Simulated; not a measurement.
# LaSi3Rh: the cell at several levels of theory, part 2 of 2

Plane waves.

**3. r2SCAN: cell and atoms**

The cell of step 2 is the starting point.

File input.yaml:

```yaml
crystal:
  lattice:
    - [-2.1422452695, 2.1422452695, 4.9484206182]
    - [2.1422452695, -2.1422452695, 4.9484206182]
    - [2.1422452695, 2.1422452695, -4.9484206182]
  atoms:
    - { symbol: La, position: [0.9991760362, 0.9991760362, 0.0] }
    - { symbol: Si, position: [0.4119502109, 0.4119502109, 0.0] }
    - { symbol: Si, position: [0.2622128539, 0.7622128539, 0.5] }
    - { symbol: Si, position: [0.7622128539, 0.2622128539, 0.5] }
    - { symbol: Rh, position: [0.6544470352, 0.6544470352, 0.0] }
kpoints:
  mp_grid: { grid: [8, 8, 8] }
hamiltonian:
  xc: r2scan
scf:
  occupations: { method: fermi_dirac, width: 0.02 }
relax:
  f_tol: 0.005
  cell: {}
output:
  write_density: true
  write_potential: true
  elf: true
  volumetric_format: npy
```

On the command line:

```sh
$ dft run input.yaml --threads 4 --pin off --max-ram 9216MiB --backend cpu --events-out ev --progress --plain --runs-dir out
```

What it wrote:

```text
Warning: RAYON_NUM_THREADS=4 ignored (pool sized by the plan → 4); use --threads N
Engine: dft, aarch64-unknown-linux-gnu
Pseudopotentials: kind: paw
Pseudopotential: La, paw, valence charge 11, recommended cutoff 500 eV (meta_gga), La.paw
Pseudopotential: Si, paw, valence charge 4, recommended cutoff 500 eV (meta_gga), Si.paw
Pseudopotential: Rh, paw, valence charge 17, recommended cutoff 500 eV (meta_gga), Rh.paw
Functional definition: r2SCAN
  parameter k0 = 0.174
  parameter k1 = 0.065
  parameter a1 = 4.9479
  exchange = r2scan_x(k0 = k0, k1 = k1, a1 = a1)
  correlation = r2scan_c
Crystal: 5 atoms, lattice volume = 90.837 Å³
Basis set: ecut = 500 eV, 2323 PW (Γ), exchange–correlation on 180×180×180 points (64 copies of the dense FFT grid, shifted against one another)
Bands: 25, of which v1, the nominal top of the filled ones, is band 20 counted from 1 (19 counted from 0)
Symmetry: 8 space group operations
Space group: I4mm (ITA 107), of the structure as read, at distance tolerance 4.5e-5 Å
k-points: 59 of 512 (time reversal used)
Non-local potential: La, projectors of the file, l = 0: 3, l = 1: 2, l = 2: 2, l = 3: 3
Non-local potential: Si, projectors of the file, l = 0: 2, l = 1: 2, l = 2: 2
Non-local potential: Rh, projectors of the file, l = 0: 3, l = 1: 2, l = 2: 2, l = 3: 1
PAW form: soft (Blöchl's): semilocal exchange-correlation on the pseudo side does not see the compensation charge
PAW frozen core: La, regenerated for the run's functional (the file was generated under x = pbe(κ = 0.804, μ = 0.2195149727645171), c = pbe(β = 0.06672455060314922))
PAW frozen core: Si, regenerated for the run's functional (the file was generated under x = pbe(κ = 0.804, μ = 0.2195149727645171), c = pbe(β = 0.06672455060314922))
PAW frozen core: Rh, regenerated for the run's functional (the file was generated under x = pbe(κ = 0.804, μ = 0.2195149727645171), c = pbe(β = 0.06672455060314922))
PAW one-centre angular grid: La, 974 points (default); XC on 160 Gauss nodes
PAW one-centre angular grid: Si, 302 points (default); XC on 160 Gauss nodes
PAW one-centre angular grid: Rh, 590 points (default); XC on 160 Gauss nodes
Initial density: superposition of atomic densities (neutral atoms: chi_scale 0, normalization atom), corrected by the library's trained network
Initial wavefunctions: pseudopotential atomic-orbital guess
Functional: x = r2scan, c = r2scan; τ floored in thin density (d = 2e-4 eV/Å³)
SCF iter   1: F=—  HF=-14601.393580 eV  |F-HF|=—  |Δ(HF+E_count)|=         —  Δρ=9.10e-3  dr2=1.50e-1  dr2_τ=3.89e-2  ethr=1.77e-3  ⟨swp⟩=6.3  Hψ=7216  notcnv=0
preconditioner: auto → Kerker (q_TF=auto, 2.380 Å⁻¹)  [metal: Δε(μ)=0.020 eV  Ē_g=9.051 eV  σ=0.020 eV  W_gap=0.24  n_scr=14 (ndim 8)  ℏωp=21.3 eV  f_vac=0.000  D(μ)=1.62/eV (n_scr^D=10)]
SCF iter   2: F=—  HF=-14601.470274 eV  |F-HF|=—  |Δ(HF+E_count)|=   7.67e-2  Δρ=5.76e-3  dr2=3.10e-2  dr2_τ=4.32e-3  ethr=3.76e-4  ⟨swp⟩=3.6  Hψ=3289  notcnv=0  defer=39
SCF iter   3: F=—  HF=-14601.468204 eV  |F-HF|=—  |Δ(HF+E_count)|=   2.07e-3  Δρ=2.61e-3  dr2=1.20e-2  dr2_τ=2.02e-4  ethr=7.75e-5  ⟨swp⟩=4.1  Hψ=2927  notcnv=0  defer=39
SCF iter   4: F=—  HF=-14601.467288 eV  |F-HF|=—  |Δ(HF+E_count)|=   9.16e-4  Δρ=6.92e-4  dr2=4.77e-4  dr2_τ=2.21e-5  ethr=3.00e-5  ⟨swp⟩=4.2  Hψ=2893  notcnv=0  defer=39
SCF iter   5: F=—  HF=-14601.467398 eV  |F-HF|=—  |Δ(HF+E_count)|=   1.10e-4  Δρ=2.23e-4  dr2=9.87e-5  dr2_τ=2.39e-6  ethr=1.19e-6  ⟨swp⟩=2.5  Hψ=2683  notcnv=0  defer=39
SCF iter   6: F=—  HF=-14601.467346 eV  |F-HF|=—  |Δ(HF+E_count)|=   5.25e-5  Δρ=6.10e-5  dr2=4.90e-6  dr2_τ=1.96e-7  ethr=2.47e-7  ⟨swp⟩=2.0  Hψ=2610  notcnv=0  defer=39
SCF iter   7: F=—  HF=-14601.467346 eV  |F-HF|=—  |Δ(HF+E_count)|=   8.64e-7  Δρ=2.00e-5  dr2=7.56e-7  dr2_τ=1.59e-8  ethr=1.23e-8  ⟨swp⟩=2.2  Hψ=2310  notcnv=0  defer=39
SCF iter   8: F=-14601.467346 eV  HF=-14601.467346 eV  |F-HF|=3.68e-8  |Δ(HF+E_count)|=   1.82e-8  Δρ=5.62e-6  dr2=7.43e-8  dr2_τ=6.50e-10  ethr=2.50e-10  ⟨swp⟩=6.4  Hψ=9748  notcnv=0
SCF 1 converged in 8 iterations: F = -14601.467346 eV  dr2 = 7.43e-8
relax step   1: F+E_penalty+E_count = -14601.46734636 eV  Δ(F+E_penalty+E_count) = +0.000e0 eV  max|allowed force component| = 8.509e-2 eV/Å  Δτ_max = 0.0000 Å  P = -1.060 GPa  Ω = 90.837 Å³  (8 SCF iters, dr2 threshold 1.00e-7 eV, accepted)
Crystal: 5 atoms, lattice volume = 89.899 Å³
Basis set: ecut = 500 eV, 2273 PW (Γ), exchange–correlation on 180×180×180 points (64 copies of the dense FFT grid, shifted against one another)
Initial density: handed on by an earlier stage of this run
Initial wavefunctions: those handed on with the density
iter 1 solved again at ethr=1.27e-5 eV; its pass at ethr=3.10e-3 eV (dr2=5.07e-3 eV) is discarded
SCF iter   1: F=—  HF=-14601.465520 eV  |F-HF|=—  |Δ(HF+E_count)|=         —  Δρ=1.75e-3  dr2=5.04e-3  dr2_τ=3.12e-3  ethr=1.27e-5  ⟨swp⟩=2.3  Hψ=9845  notcnv=0
preconditioner: auto → Kerker (q_TF=auto, 2.384 Å⁻¹)  [metal: Δε(μ)=0.009 eV  Ē_g=8.923 eV  σ=0.020 eV  W_gap=0.11  n_scr=14 (ndim 8)  ℏωp=21.5 eV  f_vac=0.000  D(μ)=1.85/eV (n_scr^D=10)]
SCF iter   2: F=—  HF=-14601.470084 eV  |F-HF|=—  |Δ(HF+E_count)|=   4.56e-3  Δρ=8.61e-4  dr2=7.27e-4  dr2_τ=2.34e-4  ethr=1.26e-5  ⟨swp⟩=2.5  Hψ=2928  notcnv=0
SCF iter   3: F=—  HF=-14601.470041 eV  |F-HF|=—  |Δ(HF+E_count)|=   4.39e-5  Δρ=3.12e-4  dr2=1.09e-4  dr2_τ=4.16e-6  ethr=1.82e-6  ⟨swp⟩=2.1  Hψ=1910  notcnv=0
SCF iter   4: F=—  HF=-14601.469974 eV  |F-HF|=—  |Δ(HF+E_count)|=   6.68e-5  Δρ=8.78e-5  dr2=1.16e-5  dr2_τ=3.81e-7  ethr=2.74e-7  ⟨swp⟩=2.4  Hψ=2290  notcnv=0
SCF iter   5: F=—  HF=-14601.469973 eV  |F-HF|=—  |Δ(HF+E_count)|=   7.69e-7  Δρ=3.26e-5  dr2=1.43e-6  dr2_τ=6.06e-8  ethr=2.89e-8  ⟨swp⟩=2.5  Hψ=2254  notcnv=0
SCF iter   6: F=-14601.469973 eV  HF=-14601.469973 eV  |F-HF|=7.01e-9  |Δ(HF+E_count)|=   1.67e-7  Δρ=6.59e-6  dr2=5.04e-8  dr2_τ=1.66e-9  ethr=1.25e-9  ⟨swp⟩=9.0  Hψ=9904  notcnv=0
SCF 2 converged in 6 iterations: F = -14601.469973 eV  dr2 = 5.04e-8
  Residual-converged pass: ⟨swp⟩=1.0  Hψ=1711  notcnv=0  max |occ|·‖R‖ = 7.0e-9 eV (tolerance 1.0e-8 eV)  dr2=5.04e-8  dr2_τ=1.66e-9  dr2_onsite=6.36e-10  max |Δocc| = 1.7e-10
relax step   2: F+E_penalty+E_count = -14601.46997307 eV  Δ(F+E_penalty+E_count) = -2.627e-3 eV  max|allowed force component| = 3.081e-2 eV/Å  Δτ_max = 0.0052 Å  P = +0.255 GPa  Ω = 89.899 Å³  energy of the carried Pulay correction = +1.379e-4 eV  (6 SCF iters, dr2 threshold 5.00e-7 eV, accepted)
Crystal: 5 atoms, lattice volume = 90.080 Å³
Basis set: ecut = 500 eV, 2289 PW (Γ), exchange–correlation on 180×180×180 points (64 copies of the dense FFT grid, shifted against one another)
iter 1 solved again at ethr=6.92e-7 eV; its pass at ethr=3.10e-3 eV (dr2=2.77e-4 eV) is discarded
SCF iter   1: F=—  HF=-14601.469376 eV  |F-HF|=—  |Δ(HF+E_count)|=         —  Δρ=4.33e-4  dr2=2.74e-4  dr2_τ=1.17e-3  ethr=6.92e-7  ⟨swp⟩=2.0  Hψ=9597  notcnv=0
preconditioner: auto → Kerker (q_TF=auto, 2.383 Å⁻¹)  [metal: Δε(μ)=0.009 eV  Ē_g=8.925 eV  σ=0.020 eV  W_gap=0.11  n_scr=14 (ndim 8)  ℏωp=21.4 eV  f_vac=0.000  D(μ)=1.87/eV (n_scr^D=10)]
SCF iter   2: F=—  HF=-14601.470252 eV  |F-HF|=—  |Δ(HF+E_count)|=   8.76e-4  Δρ=2.14e-4  dr2=8.29e-5  dr2_τ=3.25e-6  ethr=6.84e-7  ⟨swp⟩=2.0  Hψ=2651  notcnv=0
SCF iter   3: F=—  HF=-14601.470180 eV  |F-HF|=—  |Δ(HF+E_count)|=   7.16e-5  Δρ=1.28e-4  dr2=2.97e-5  dr2_τ=2.01e-6  ethr=2.07e-7  ⟨swp⟩=2.4  Hψ=2195  notcnv=0
SCF iter   4: F=—  HF=-14601.470175 eV  |F-HF|=—  |Δ(HF+E_count)|=   4.71e-6  Δρ=3.62e-5  dr2=3.19e-6  dr2_τ=9.69e-8  ethr=7.42e-8  ⟨swp⟩=2.0  Hψ=2008  notcnv=0
SCF iter   5: F=—  HF=-14601.470175 eV  |F-HF|=—  |Δ(HF+E_count)|=   2.55e-7  Δρ=2.08e-5  dr2=3.66e-7  dr2_τ=2.67e-8  ethr=7.98e-9  ⟨swp⟩=2.1  Hψ=2133  notcnv=0
SCF iter   6: F=-14601.470175 eV  HF=-14601.470175 eV  |F-HF|=5.71e-10  |Δ(HF+E_count)|=   1.99e-7  Δρ=8.38e-6  dr2=6.42e-8  dr2_τ=1.01e-9  ethr=4.71e-10  ⟨swp⟩=8.5  Hψ=9570  notcnv=0
SCF 3 converged in 6 iterations: F = -14601.470175 eV  dr2 = 6.42e-8
relax step   3: F+E_penalty+E_count = -14601.47017535 eV  Δ(F+E_penalty+E_count) = -2.023e-4 eV  max|allowed force component| = 1.608e-2 eV/Å  Δτ_max = 0.0048 Å  P = +0.027 GPa  Ω = 90.080 Å³  energy of the carried Pulay correction = +1.112e-4 eV  (6 SCF iters, dr2 threshold 1.88e-7 eV, accepted)
Crystal: 5 atoms, lattice volume = 90.104 Å³
Basis set: ecut = 500 eV, 2291 PW (Γ), exchange–correlation on 180×180×180 points (64 copies of the dense FFT grid, shifted against one another)
iter 1 solved again at ethr=9.47e-8 eV; its pass at ethr=3.10e-3 eV (dr2=3.79e-5 eV) is discarded
SCF iter   1: F=—  HF=-14601.470242 eV  |F-HF|=—  |Δ(HF+E_count)|=         —  Δρ=1.26e-4  dr2=3.83e-5  dr2_τ=1.52e-5  ethr=9.47e-8  ⟨swp⟩=2.1  Hψ=9202  notcnv=0
preconditioner: auto → Kerker (q_TF=auto, 2.383 Å⁻¹)  [metal: Δε(μ)=0.009 eV  Ē_g=8.924 eV  σ=0.020 eV  W_gap=0.12  n_scr=14 (ndim 8)  ℏωp=21.4 eV  f_vac=0.000  D(μ)=1.84/eV (n_scr^D=10)]
SCF iter   2: F=—  HF=-14601.470267 eV  |F-HF|=—  |Δ(HF+E_count)|=   2.49e-5  Δρ=6.73e-5  dr2=7.78e-6  dr2_τ=8.26e-7  ethr=9.47e-8  ⟨swp⟩=2.0  Hψ=2318  notcnv=0
SCF iter   3: F=—  HF=-14601.470199 eV  |F-HF|=—  |Δ(HF+E_count)|=   6.81e-5  Δρ=3.32e-5  dr2=3.61e-6  dr2_τ=5.81e-8  ethr=1.94e-8  ⟨swp⟩=2.3  Hψ=2068  notcnv=0
SCF iter   4: F=—  HF=-14601.470198 eV  |F-HF|=—  |Δ(HF+E_count)|=   7.78e-7  Δρ=9.17e-6  dr2=1.16e-7  dr2_τ=3.95e-9  ethr=9.03e-9  ⟨swp⟩=2.0  Hψ=2149  notcnv=0
SCF iter   5: F=-14601.470198 eV  HF=-14601.470198 eV  |F-HF|=5.70e-9  |Δ(HF+E_count)|=   1.99e-8  Δρ=3.40e-6  dr2=9.54e-9  dr2_τ=3.76e-10  ethr=5.47e-11  ⟨swp⟩=8.1  Hψ=8829  notcnv=0
SCF 4 converged in 5 iterations: F = -14601.470198 eV  dr2 = 9.54e-9
relax step   4: F+E_penalty+E_count = -14601.47019834 eV  Δ(F+E_penalty+E_count) = -2.299e-5 eV  max|allowed force component| = 6.584e-3 eV/Å  Δτ_max = 0.0013 Å  P = -0.009 GPa  Ω = 90.104 Å³  energy of the carried Pulay correction = +1.077e-4 eV  (5 SCF iters, dr2 threshold 2.19e-8 eV, accepted)
Crystal: 5 atoms, lattice volume = 90.100 Å³
iter 1 solved again at ethr=1.20e-9 eV; its pass at ethr=3.10e-3 eV (dr2=4.78e-7 eV) is discarded
SCF iter   1: F=—  HF=-14601.470197 eV  |F-HF|=—  |Δ(HF+E_count)|=         —  Δρ=2.82e-5  dr2=4.97e-7  dr2_τ=8.21e-6  ethr=1.20e-9  ⟨swp⟩=2.3  Hψ=8881  notcnv=0
preconditioner: auto → Kerker (q_TF=auto, 2.383 Å⁻¹)  [metal: Δε(μ)=0.009 eV  Ē_g=8.924 eV  σ=0.020 eV  W_gap=0.11  n_scr=14 (ndim 8)  ℏωp=21.4 eV  f_vac=0.000  D(μ)=1.85/eV (n_scr^D=10)]
SCF iter   2: F=—  HF=-14601.470200 eV  |F-HF|=—  |Δ(HF+E_count)|=   3.56e-6  Δρ=1.21e-5  dr2=9.95e-8  dr2_τ=1.41e-8  ethr=1.20e-9  ⟨swp⟩=2.0  Hψ=2652  notcnv=0
SCF iter   3: F=—  HF=-14601.470200 eV  |F-HF|=—  |Δ(HF+E_count)|=   1.70e-9  Δρ=6.53e-6  dr2=2.94e-8  dr2_τ=3.37e-9  ethr=2.49e-10  ⟨swp⟩=2.4  Hψ=2223  notcnv=0
SCF iter   4: F=—  HF=-14601.470200 eV  |F-HF|=—  |Δ(HF+E_count)|=   4.22e-9  Δρ=2.58e-6  dr2=5.59e-9  dr2_τ=6.83e-10  ethr=7.35e-11  ⟨swp⟩=2.2  Hψ=2468  notcnv=0
SCF iter   5: F=-14601.470200 eV  HF=-14601.470200 eV  |F-HF|=5.82e-11  |Δ(HF+E_count)|=  9.46e-11  Δρ=5.06e-7  dr2=3.81e-10  dr2_τ=2.83e-11  ethr=6.77e-12  ⟨swp⟩=7.0  Hψ=7973  notcnv=0
SCF 5 converged in 5 iterations: F = -14601.470200 eV  dr2 = 3.81e-10
relax step   5: F+E_penalty+E_count = -14601.47020050 eV  Δ(F+E_penalty+E_count) = -2.162e-6 eV  max|allowed force component| = 2.138e-3 eV/Å  Δτ_max = 0.0002 Å  P = -0.002 GPa  Ω = 90.100 Å³  energy of the carried Pulay correction = +1.083e-4 eV  (5 SCF iters, dr2 threshold 2.71e-9 eV, accepted)
Initial wavefunctions: pseudopotential atomic-orbital guess (no wavefunctions were taken with the density)
iter 1 solved again at ethr=4.41e-7 eV; its pass at ethr=3.10e-3 eV (dr2=1.76e-4 eV) is discarded
SCF iter   1: F=—  HF=-14601.470155 eV  |F-HF|=—  |Δ(HF+E_count)|=         —  Δρ=9.81e-6  dr2=1.09e-8  dr2_τ=7.37e-8  ethr=4.41e-7  ⟨swp⟩=3.1  Hψ=11101  notcnv=0
eigensolver tolerance schedule: the retry pair's looser diagonalisation over-reported the residual by 16099.10 of it (diagonalisation noise at an unbounded share of the residual, at the tolerance the schedule requests for it); recorded, not acted on — ethr = c·dr2/N_el stays at c = 1.0e-1
SCF iter   2: F=—  HF=-14601.470092 eV  |F-HF|=—  |Δ(HF+E_count)|=   6.34e-5  Δρ=4.85e-6  dr2=2.69e-9  dr2_τ=2.74e-9  ethr=2.74e-11  ⟨swp⟩=3.1  Hψ=3427  notcnv=0
SCF iter   3: F=—  HF=-14601.470092 eV  |F-HF|=—  |Δ(HF+E_count)|=   1.14e-8  Δρ=9.62e-7  dr2=5.43e-10  dr2_τ=2.06e-10  ethr=6.71e-12  ⟨swp⟩=2.0  Hψ=2416  notcnv=0
SCF iter   4: F=-14601.470092 eV  HF=-14601.470092 eV  |F-HF|=1.82e-11  |Δ(HF+E_count)|=  2.42e-10  Δρ=2.63e-7  dr2=4.72e-11  dr2_τ=1.09e-11  ethr=1.00e-12  ⟨swp⟩=5.2  Hψ=8047  notcnv=0
SCF 6 converged in 4 iterations: F = -14601.470092 eV  dr2 = 4.72e-11
relax step   6: F+E_penalty+E_count = -14601.47009192 eV  Δ(F+E_penalty+E_count) = +1.086e-4 eV  max|allowed force component| = 2.151e-3 eV/Å  Δτ_max = 0.0000 Å  P = -0.002 GPa  Ω = 90.100 Å³  stress off target by 2.76e-3 GPa  SCF on the basis re-selected at this cell (its energy is not comparable with the rows above)  (4 SCF iters)
basis re-selected at this cell: Δ(F+E_penalty+E_count) = +1.086e-4 eV, ΔP = +0.000 GPa vs the last step (what re-selecting the basis moved, of the pressure what is left beyond the Pulay correction that the steps carried, after the strain that the cell walked since its last selection, with what the two solves' SCF thresholds leave and, on support functions, any second-order correction that the steps lacked; it is no measure of the basis error at this ecutwfc). This SCF's stress stands 2.76e-3 GPa from its target on what of the cell is left free (relax.cell.stress_tol is 5.00e-2 GPa) and its largest allowed force component is 2.15e-3 eV/Å (relax.f_tol is 5.00e-3 eV/Å): within both
SCF converged after 4 iterations
Free energy (F): -14601.470092 eV
Harris-Foulkes:  -14601.470092 eV  (|F-HF|=1.82e-11)
Internal energy: -14601.467678 eV  (E = F + TS)
E sigma→0 (E₀):  -14601.468885 eV
Entropy (-TS):   -0.002414 eV (-0.483 meV/atom)
Fermi energy:    12.958271 eV
--- Per-component energies (eV) ---
  E_band       = -208.485398
  E_kinetic    = 892.986578
  E_local      = -3070.783529  (includes V_loc(G=0)·N_el)
  E_nonlocal   = 521.119985
  E_hartree    = 1193.930436
  E_xc         = -507.830919
  E_vxc        = -631.239658  (∫ρ·V_xc dr)
  E_paw        = -10599.857105  (= ΣΔE_a)
  E_vpaw       = -344.692698  (= ΣTr[D̂ρ^β])
  E_aug_tail   = 0.000681  (compensation charges beyond the density's cutoff)
  E_vtau       = 36.262225  (kinetic-family band-sum trace: ∫τ·v_τ [+ j·A + Jᵃ·Aᵃ] dr)
  E_ewald      = -3030.503059
  E_core_change = -0.530746  (= ΣΔE_core)
  E_smearing   = -0.002414  (= −TS)
  E_closure    = 0.000000  (closes the sum)
  Σ components = -14601.470092   (vs F -14601.470092, Δ=0.00e0)
--- Forces (eV/Å), atoms counted from 1 ---
  atom   1  La     0.00000000     0.00000000    -0.00037382
  atom   2  Si    -0.00000000    -0.00000000    -0.00177713
  atom   3  Si    -0.00000000    -0.00000000    -0.00000024
  atom   4  Si     0.00000000    -0.00000000    -0.00000024
  atom   5  Rh     0.00000000     0.00000000     0.00215060
  max |Σ_I F_I| component: 8.24e-7 eV/Å
--- Stress (GPa, compression-positive) ---
       -0.002765      -0.000000      -0.000000
       -0.000000      -0.002765      -0.000000
       -0.000000      -0.000000       0.000961
  P = ⅓ Tr σ = -0.0015 GPa (-0.015 kbar)
--- Band table (eV; the first three rows and the last of 59) ---
  k-point 0: bands = ["-68.0159", "-35.1487", "-35.1487", "-35.1312", "-20.5618", "-4.1139", "-3.8461", "-3.8461", "0.7922", "6.1853", "6.3661", "7.7079", "7.7079", "9.2132", "9.6050", "9.8323", "10.3023", "11.1689", "11.1689", "13.2121", "13.2121", "14.3138", "14.5897", "15.3890", "15.5533"]
  k-point 1: bands = ["-68.0159", "-35.1491", "-35.1491", "-35.1311", "-20.5563", "-4.1019", "-3.9184", "-3.8898", "1.1024", "5.7644", "6.1512", "7.4895", "8.0033", "9.4859", "9.6934", "10.1147", "10.1184", "11.3864", "11.4086", "12.0231", "12.8168", "14.4997", "15.0584", "15.4932", "15.5005"]
  k-point 2: bands = ["-68.0158", "-35.1499", "-35.1499", "-35.1308", "-20.5433", "-4.0961", "-4.0278", "-3.9931", "1.8895", "4.9177", "5.8407", "7.5524", "8.4939", "8.9404", "9.3540", "9.9571", "10.5182", "10.8958", "11.4266", "11.8000", "13.5585", "14.8693", "15.3685", "15.5264", "15.5360"]
  k-point 58: bands = ["-68.0159", "-35.1487", "-35.1487", "-35.1313", "-20.5591", "-4.3022", "-3.8531", "-3.8531", "1.7180", "4.8797", "6.0520", "8.1455", "8.1455", "8.3590", "9.8999", "10.3765", "10.3765", "10.6203", "12.8295", "13.8696", "13.8696", "14.6140", "14.8231", "15.2107", "15.4033"]
--- Relaxed structure (5 steps of the walk, 5 accepted, 1 SCFs on fresh bases) ---
  F+E_penalty+E_count = -14601.47009192 eV   max|allowed force component| = 2.151e-3 eV/Å   (the final SCF, on the basis selected at the relaxed cell)
  cell:  # Å, volume = 90.0996 Å³
    - [-2.1358722355580455, 2.1358722355580455, 4.937561726516604]
    - [2.1358722355580455, -2.1358722355580455, 4.937561726516604]
    - [2.1358722355580455, 2.1358722355580455, -4.937561726516604]
  atoms:
    - { symbol: La, position: [0.9993587820329634, 0.9993587820329634, -1.580418267471877e-33] }
    - { symbol: Si, position: [0.4120462194810696, 0.4120462194810696, -2.5856093487717515e-33] }
    - { symbol: Si, position: [0.2619745916924454, 0.7619745916924454, 0.5] }
    - { symbol: Si, position: [0.7619745916924454, 0.2619745916924454, 0.5] }
    - { symbol: Rh, position: [0.6546448052010759, 0.6546448052010759, 2.455604565816678e-34] }
```

Wall time 38 s (4 threads of Arm Neoverse V2, shared host); peak memory 0.9 GiB.

The path of the relaxation:

```csv
step,energy change (meV/atom),largest force (eV/Å),pressure (GPa),volume (Å³/atom)
1,0.0,0.0851,-1.06,18.167
2,-0.5,0.0308,0.25,17.980
3,-0.6,0.0161,0.03,18.016
4,-0.6,0.0066,-0.01,18.021
5,-0.6,0.0021,0.00,18.020
6,-0.5,0.0022,0.00,18.020
```

The table lists every geometry solved, with passes on a fresh basis, whose energies don't compare exactly with the rows above.

|  | before | after | change |
| --- | --- | --- | --- |
| a (Å) | 4.284 | 4.272 | -0.30 % |
| c (Å) | 9.897 | 9.875 | -0.22 % |
| volume (Å³/atom) | 18.167 | 18.020 | -0.81 % |
| shortest distance (Å) | 2.393 | 2.384 | -0.36 % |
| space group | I4mm | I4mm | same |

**4. Results**

What follows sums up all 2 parts.

```
 level  a (Å)  c (Å)  volume (Å³/atom)  space group  SCF geometries
   PBE  4.284  9.897            18.167         I4mm               6
r2SCAN  4.272  9.875            18.020         I4mm               6
```

In words: From the start to the first minimum the volume moved by +1.0 %. The volume runs from r2SCAN (least) to PBE (most), a spread of 0.8 %, or 0.3 % in length if all axes shared it alike. A measured a is 4.2694 Å (300 K; powder; “Specific heat and \muSR study on the noncentrosymmetric superconductor LaRhSi3”, 2011, arxiv:1108.0193); the misses are PBE +0.4 %, r2SCAN +0.1 %. A measured c is 9.8357 Å (300 K; powder; “Specific heat and \muSR study on the noncentrosymmetric superconductor LaRhSi3”, 2011, arxiv:1108.0193); the misses are PBE +0.6 %, r2SCAN +0.4 %. The calculation is for a static lattice, without the thermal expansion and zero-point motion that a measured cell holds.
